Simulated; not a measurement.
**Ge₂H₄O: single points with varied inputs**

How do the results and run time of Ge₂H₄O respond when the settings are drawn wide?

The runs use an electronic-structure code, Gaussian basis; the settings change from run to run.

## 1. The molecule

An earlier PBE0-D4 in a triple-zeta def2 set relaxation fixed the geometry.

SMILES `[O]1[GeH2][GeH2]1`, 7 atoms, charge 0, spin multiplicity 1.

Atoms are counted from 1 here; the program's logs count them from 0.

Bond lengths: O1–Ge2 1.833 Å, O1–Ge3 1.833 Å, Ge2–Ge3 2.310 Å, Ge2–H4 1.535 Å, Ge2–H5 1.535 Å, Ge3–H6 1.535 Å, Ge3–H7 1.535 Å. Angles: Ge2–O1–Ge3 78.1°, O1–Ge2–Ge3 50.9°, O1–Ge2–H4 112.5°, O1–Ge2–H5 112.5°, Ge3–Ge2–H4 123.4°, Ge3–Ge2–H5 123.4°, H4–Ge2–H5 113.0°, O1–Ge3–Ge2 50.9°, O1–Ge3–H6 112.5°, O1–Ge3–H7 112.5°, Ge2–Ge3–H6 123.4°, Ge2–Ge3–H7 123.4°, H6–Ge3–H7 113.0°.

## 2. r2SCAN50/pcseg-2

Options: a point charge of 1.00 e beside it.

Contents of in.yaml:

```yaml
crystal:
  periodic: [false, false, false]
  atoms:
    - {symbol: O, position_ang: [-0.725575, -0.619532, 0.817232]}
    - {symbol: Ge, position_ang: [-0.692876, -0.084296, -0.935355]}
    - {symbol: Ge, position_ang: [0.899152, 0.221882, 0.710501]}
    - {symbol: H, position_ang: [-0.680771, -1.268535, -1.911782]}
    - {symbol: H, position_ang: [-1.784858, 0.945492, -1.256365]}
    - {symbol: H, position_ang: [0.971419, 1.475581, 1.593083]}
    - {symbol: H, position_ang: [2.074809, -0.738593, 0.936984]}
basis:
  gaussian: {orbitals: pcseg-2, point_charges: [{charge: 1.00, position_ang: [4.775, 0.549, -0.521]}]}
hamiltonian: {xc: {name: r2SCAN50}}
output: {forces: true}
```

On the command line:

```sh
dft run in.yaml --threads 2 --pin off --events-out ev --progress --plain --max-ram 4352MiB
```

The program printed:

```text
Functional definition: r2SCAN50
  name "r2SCAN50"
  cite "Bursch, Neugebauer, Ehlert & Grimme, J. Chem. Phys. 156, 134105 (2022) doi:10.1063/5.0086040"
  cite "Furness, Kaplan, Ning, Perdew & Sun, J. Phys. Chem. Lett. 11, 8208 (2020) doi:10.1021/acs.jpclett.0c02405"
  cite "Furness, Kaplan, Ning, Perdew & Sun, J. Phys. Chem. Lett. 11, 9248 (2020) doi:10.1021/acs.jpclett.0c03077"
  parent r2scan
  parameter a = 0.5
  parameter k0 = 0.174
  parameter k1 = 0.065
  parameter a1 = 4.9479
  exchange = (1 - a)*r2scan_x(k0 = k0, k1 = k1, a1 = a1) + a*exact_x
  correlation = r2scan_c
1274 factors; their error is unknown
mean field evaluation 1: about -115140.4414 eV, gradient 5.1e1 eV
mean field evaluation 2: about -115127.0859 eV, gradient 9.5e1 eV
mean field evaluation 4: about -115145.1502 eV, gradient 1.6e0 eV
mean field evaluation 8: about -115145.1567 eV, gradient 2.6e-2 eV
mean field evaluation 16: about -115146.1012 eV, gradient 8.4e-5 eV
mean field -115146.10119923 eV, -4231.5411702411 hartree, gradient 8.5e-5 eV, S^2 0.000000; 0 other end points of the search recorded, 0 dependent functions left out
the calculation of the forces begins
reference -115146.10120981 eV, -4231.5411706300 hartree; 38, 38 occupied and 134, 134 virtual orbitals, 1274 factors
Total energy: -115146.10120981 eV, -4231.5411706300 hartree
Atom 0 at    -0.725575    -0.619532     0.817232 Å, force     1.025854     0.632539    -0.765747 eV/Å
Atom 1 at    -0.692876    -0.084296    -0.935355 Å, force    -0.573220    -0.375559     0.340700 eV/Å
Atom 2 at     0.899152     0.221882     0.710501 Å, force    -1.034143    -0.103357     0.193904 eV/Å
Atom 3 at    -0.680771    -1.268535    -1.911782 Å, force     0.125776     0.257888     0.217494 eV/Å
Atom 4 at    -1.784858     0.945492    -1.256365 Å, force     0.362292    -0.145440     0.099627 eV/Å
Atom 5 at     0.971419     1.475581     1.593083 Å, force     0.097505    -0.291503    -0.128024 eV/Å
Atom 6 at     2.074809    -0.738593     0.936984 Å, force     0.066298     0.077045     0.017097 eV/Å
Dipole moment:    -0.169647     0.196630    -0.356125 e Å
```

Wall time 9 s (2 threads of Arm Neoverse V1, shared host); peak memory 0.48 GiB.

Largest force 1.428 eV/Å, dipole 2.12 D.

## 3. rPW86-PBE/def2-SVP

Options: atoms shaken by 0.15 Å, a grid of angular degree 23, finite nuclei.

Contents of in.yaml:

```yaml
crystal:
  periodic: [false, false, false]
  atoms:
    - {symbol: O, position_ang: [-0.852722, -0.705291, 0.804711]}
    - {symbol: Ge, position_ang: [-0.697549, -0.178059, -1.205988]}
    - {symbol: Ge, position_ang: [0.961301, 0.103841, 0.722847]}
    - {symbol: H, position_ang: [-0.842599, -1.492769, -1.625175]}
    - {symbol: H, position_ang: [-1.901355, 1.054808, -1.185634]}
    - {symbol: H, position_ang: [0.993980, 1.544064, 1.527927]}
    - {symbol: H, position_ang: [2.254130, -0.693011, 1.089105]}
basis:
  gaussian: {orbitals: def2-SVP, final_grid: {core_spheres: 8, valence_spheres: 7, degree: 23}, nuclear_model: gaussian}
hamiltonian: {xc: {name: rPW86-PBE}}
```

Launched as before.

The program printed:

```text
Functional definition: rPW86-PBE
  name "rPW86-PBE"
  cite "Murray, Lee & Langreth, J. Chem. Theory Comput. 5, 2754 (2009) doi:10.1021/ct900365q"
  cite "Perdew, Burke & Ernzerhof, Phys. Rev. Lett. 77, 3865 (1996) doi:10.1103/PhysRevLett.77.3865"
  parent pbe
  exchange = rpw86_x
  correlation = pbe_c
1077 factors; their error is unknown
mean field evaluation 1: about -115167.3411 eV, gradient 7.7e1 eV
mean field evaluation 2: about -114984.1210 eV, gradient 2.0e2 eV
mean field evaluation 4: about -115177.8307 eV, gradient 2.2e1 eV
mean field evaluation 8: about -115178.5541 eV, gradient 9.5e-1 eV
mean field evaluation 16: about -115178.4854 eV, gradient 2.5e-4 eV
mean field -115178.48535187 eV, -4232.7312658999 hartree, gradient 1.2e-5 eV, S^2 0.000000; 0 other end points of the search recorded, 0 dependent functions left out
reference -115178.48542988 eV, -4232.7312687667 hartree; 38, 38 occupied and 60, 60 virtual orbitals, 1077 factors
Total energy: -115178.48542988 eV, -4232.7312687667 hartree
```

Run time: 0.95 s. Hardware: 2 threads of Arm Neoverse V1, shared host.

## 4. PBE0/def2-SVP

Set apart from the defaults: D3(BJ) dispersion.

Contents of in.yaml:

```yaml
crystal:
  periodic: [false, false, false]
  atoms:
    - {symbol: O, position_ang: [-0.725575, -0.619532, 0.817232]}
    - {symbol: Ge, position_ang: [-0.692876, -0.084296, -0.935355]}
    - {symbol: Ge, position_ang: [0.899152, 0.221882, 0.710501]}
    - {symbol: H, position_ang: [-0.680771, -1.268535, -1.911782]}
    - {symbol: H, position_ang: [-1.784858, 0.945492, -1.256365]}
    - {symbol: H, position_ang: [0.971419, 1.475581, 1.593083]}
    - {symbol: H, position_ang: [2.074809, -0.738593, 0.936984]}
basis:
  gaussian: {orbitals: def2-SVP}
hamiltonian: {xc: {name: PBE0}, dispersion: d3bj}
output: {forces: true}
```

The command is unchanged.

The program printed:

```text
Functional definition: PBE0
  name "PBE0"
  cite "Adamo & Barone, J. Chem. Phys. 110, 6158 (1999) doi:10.1063/1.478522"
  cite "Perdew, Burke & Ernzerhof, Phys. Rev. Lett. 77, 3865 (1996) doi:10.1103/PhysRevLett.77.3865"
  parent pbe
  parameter a = 0.25
  parameter kappa = 0.804
  parameter beta = 0.06672455060314922
  exchange = (1 - a)*pbe_x(kappa = kappa, mu = beta*pi^2/3) + a*exact_x
  correlation = pbe_c(beta = beta)
962 factors; integrals over basis functions are off by at most 1.3e-3 eV
mean field evaluation 1: about -115109.9442 eV, gradient 5.6e1 eV
mean field evaluation 2: about -115065.5467 eV, gradient 1.5e2 eV
mean field evaluation 4: about -115115.5602 eV, gradient 6.5e0 eV
mean field evaluation 8: about -115115.6517 eV, gradient 1.7e-1 eV
mean field evaluation 16: about -115115.6518 eV, gradient 3.3e-5 eV
mean field -115115.65176613 eV, -4230.4221742141 hartree, gradient 3.3e-5 eV, S^2 0.000000; 0 other end points of the search recorded, 0 dependent functions left out
the calculation of the forces begins
reference -115115.65179278 eV, -4230.4221751934 hartree; 38, 38 occupied and 60, 60 virtual orbitals, 962 factors
Total energy: -115115.76487064 eV, -4230.4263307280 hartree
Atom 0 at    -0.725575    -0.619532     0.817232 Å, force    -0.121032    -0.100492     0.135764 eV/Å
Atom 1 at    -0.692876    -0.084296    -0.935355 Å, force    -0.094037     0.010470    -0.194667 eV/Å
Atom 2 at     0.899152     0.221882     0.710501 Å, force     0.184509     0.064019     0.093281 eV/Å
Atom 3 at    -0.680771    -1.268535    -1.911782 Å, force     0.009479    -0.018631    -0.025549 eV/Å
Atom 4 at    -1.784858     0.945492    -1.256365 Å, force    -0.013535     0.027912    -0.011627 eV/Å
Atom 5 at     0.971419     1.475581     1.593083 Å, force     0.005628     0.031594     0.008205 eV/Å
Atom 6 at     2.074809    -0.738593     0.936984 Å, force     0.028987    -0.014871    -0.005407 eV/Å
Dipole moment:     0.248296     0.206328    -0.278556 e Å
```

It took 2.5 s on 2 threads of Arm Neoverse V1, shared host.

Largest force 0.216 eV/Å, dipole 2.05 D.

## 5. B3LYP/6-31G*

Set apart from the defaults: charge +1, multiplicity 2, atoms shaken by 0.15 Å, D4 dispersion.

Contents of in.yaml:

```yaml
crystal:
  periodic: [false, false, false]
  atoms:
    - {symbol: O, position_ang: [-0.762135, -0.777026, 1.024134]}
    - {symbol: Ge, position_ang: [-0.899528, -0.016975, -1.111144]}
    - {symbol: Ge, position_ang: [1.009451, 0.058834, 0.942084]}
    - {symbol: H, position_ang: [-0.436717, -1.414737, -1.885702]}
    - {symbol: H, position_ang: [-1.828303, 1.050011, -1.422948]}
    - {symbol: H, position_ang: [0.941979, 1.588407, 1.680488]}
    - {symbol: H, position_ang: [2.015106, -0.778654, 0.948543]}
basis:
  gaussian: {orbitals: "6-31G*"}
total_charge: 1
magnetization: {spin_polarized: true, initial_magnetization: 1}
hamiltonian: {xc: {name: B3LYP}, dispersion: d4}
output: {forces: true}
```

Launched as before.

The program printed:

```text
Functional definition: B3LYP
  name "B3LYP"
  cite "Stephens, Devlin, Chabalowski & Frisch, J. Phys. Chem. 98, 11623 (1994) doi:10.1021/j100096a001"
  cite "Becke, Phys. Rev. A 38, 3098 (1988) doi:10.1103/PhysRevA.38.3098"
  cite "Lee, Yang & Parr, Phys. Rev. B 37, 785 (1988) doi:10.1103/PhysRevB.37.785"
  cite "Vosko, Wilk & Nusair, Can. J. Phys. 58, 1200 (1980) doi:10.1139/p80-159"
  parameter a0 = 0.2
  parameter ax = 0.72
  parameter ac = 0.81
  exchange = (1 - a0 - ax)*slater_x + ax*b88_x + a0*exact_x
  correlation = (1 - ac)*vwn_rpa_c + ac*lyp_c
873 factors; integrals over basis functions are off by at most 4.1e-4 eV
mean field evaluation 1: about -115102.0331 eV, gradient 7.1e1 eV
mean field evaluation 2: about -114861.6712 eV, gradient 1.5e2 eV
mean field evaluation 4: about -115123.2119 eV, gradient 1.5e1 eV
mean field evaluation 8: about -115124.4619 eV, gradient 2.9e-1 eV
mean field evaluation 16: about -115124.5112 eV, gradient 4.3e-3 eV
mean field evaluation 32: about -115124.5112 eV, gradient 7.9e-6 eV
mean field -115124.51122415 eV, -4230.7477532911 hartree, gradient 7.9e-6 eV, S^2 0.766102; 2 other end points of the search recorded, 0 dependent functions left out
the calculation of the forces begins
reference -115124.51148186 eV, -4230.7477627617 hartree; 38, 37 occupied and 55, 56 virtual orbitals, 873 factors
Total energy: -115124.71039292 eV, -4230.7550726085 hartree
Atom 0 at    -0.762135    -0.777026     1.024134 Å, force     2.255141     2.185428    -2.749450 eV/Å
Atom 1 at    -0.899528    -0.016975    -1.111144 Å, force     2.843981    -3.931885     2.677551 eV/Å
Atom 2 at     1.009451     0.058834     0.942084 Å, force    -8.349471     4.908808     1.044218 eV/Å
Atom 3 at    -0.436717    -1.414737    -1.885702 Å, force    -0.841832     1.512084     0.421501 eV/Å
Atom 4 at    -1.828303     1.050011    -1.422948 Å, force    -1.321006     1.198586    -0.359056 eV/Å
Atom 5 at     0.941979     1.588407     1.680488 Å, force     0.323955    -1.792845    -0.926526 eV/Å
Atom 6 at     2.015106    -0.778654     0.948543 Å, force     5.089232    -4.080176    -0.108237 eV/Å
Dipole moment:     0.301892     0.318262    -0.517189 e Å
```

Wall time 7 s (2 threads of Arm Neoverse V1, shared host).

Largest force 9.742 eV/Å, ⟨S²⟩ 0.766.

## 6. PBE0/6-31G*

Options: coordinates scaled by 0.96, a grid of angular degree 23, a point charge of -1.00 e beside it, D4 dispersion.

Contents of in.yaml:

```yaml
crystal:
  periodic: [false, false, false]
  atoms:
    - {symbol: O, position_ang: [-0.696552, -0.594751, 0.784543]}
    - {symbol: Ge, position_ang: [-0.665161, -0.080924, -0.897941]}
    - {symbol: Ge, position_ang: [0.863186, 0.213007, 0.682081]}
    - {symbol: H, position_ang: [-0.653540, -1.217793, -1.835310]}
    - {symbol: H, position_ang: [-1.713464, 0.907673, -1.206110]}
    - {symbol: H, position_ang: [0.932562, 1.416558, 1.529360]}
    - {symbol: H, position_ang: [1.991817, -0.709049, 0.899505]}
basis:
  gaussian: {orbitals: "6-31G*", final_grid: {core_spheres: 8, valence_spheres: 7, degree: 23}, point_charges: [{charge: -1.00, position_ang: [6.724, 0.959, -0.340]}]}
hamiltonian: {xc: {name: PBE0}, dispersion: d4}
output: {forces: true}
```

Launched as before.

The program printed:

```text
Functional definition: PBE0
  name "PBE0"
  cite "Adamo & Barone, J. Chem. Phys. 110, 6158 (1999) doi:10.1063/1.478522"
  cite "Perdew, Burke & Ernzerhof, Phys. Rev. Lett. 77, 3865 (1996) doi:10.1103/PhysRevLett.77.3865"
  parent pbe
  parameter a = 0.25
  parameter kappa = 0.804
  parameter beta = 0.06672455060314922
  exchange = (1 - a)*pbe_x(kappa = kappa, mu = beta*pi^2/3) + a*exact_x
  correlation = pbe_c(beta = beta)
873 factors; integrals over basis functions are off by at most 5.8e-4 eV
mean field evaluation 1: about -115109.8424 eV, gradient 5.8e1 eV
mean field evaluation 2: about -115075.2886 eV, gradient 1.4e2 eV
mean field evaluation 4: about -115115.6674 eV, gradient 4.8e0 eV
mean field evaluation 8: about -115115.7568 eV, gradient 5.4e-2 eV
mean field evaluation 16: about -115115.7568 eV, gradient 8.6e-5 eV
mean field -115115.75681147 eV, -4230.4260345590 hartree, gradient 8.6e-5 eV, S^2 0.000000; 0 other end points of the search recorded, 0 dependent functions left out
the calculation of the forces begins
reference -115115.75684658 eV, -4230.4260358494 hartree; 38, 38 occupied and 55, 55 virtual orbitals, 873 factors
Total energy: -115115.87277085 eV, -4230.4302959876 hartree
Atom 0 at    -0.696552    -0.594751     0.784543 Å, force    -2.087101    -1.623787     2.125801 eV/Å
Atom 1 at    -0.665161    -0.080924    -0.897941 Å, force     0.050480     0.566367    -1.916141 eV/Å
Atom 2 at     0.863186     0.213007     0.682081 Å, force     2.174144     0.882111     0.113748 eV/Å
Atom 3 at    -0.653540    -1.217793    -1.835310 Å, force    -0.042243    -1.016164    -0.865187 eV/Å
Atom 4 at    -1.713464     0.907673    -1.206110 Å, force    -1.002996     0.872789    -0.307906 eV/Å
Atom 5 at     0.932562     1.416558     1.529360 Å, force     0.014532     1.089786     0.708522 eV/Å
Atom 6 at     1.991817    -0.709049     0.899505 Å, force     0.937048    -0.769142     0.132597 eV/Å
Dipole moment:     0.404772     0.203537    -0.205623 e Å
```

It took 2.3 s on 2 threads of Arm Neoverse V1, shared host.

Largest force 3.393 eV/Å, dipole 2.39 D.

(Part 1 of 2 ends here.)
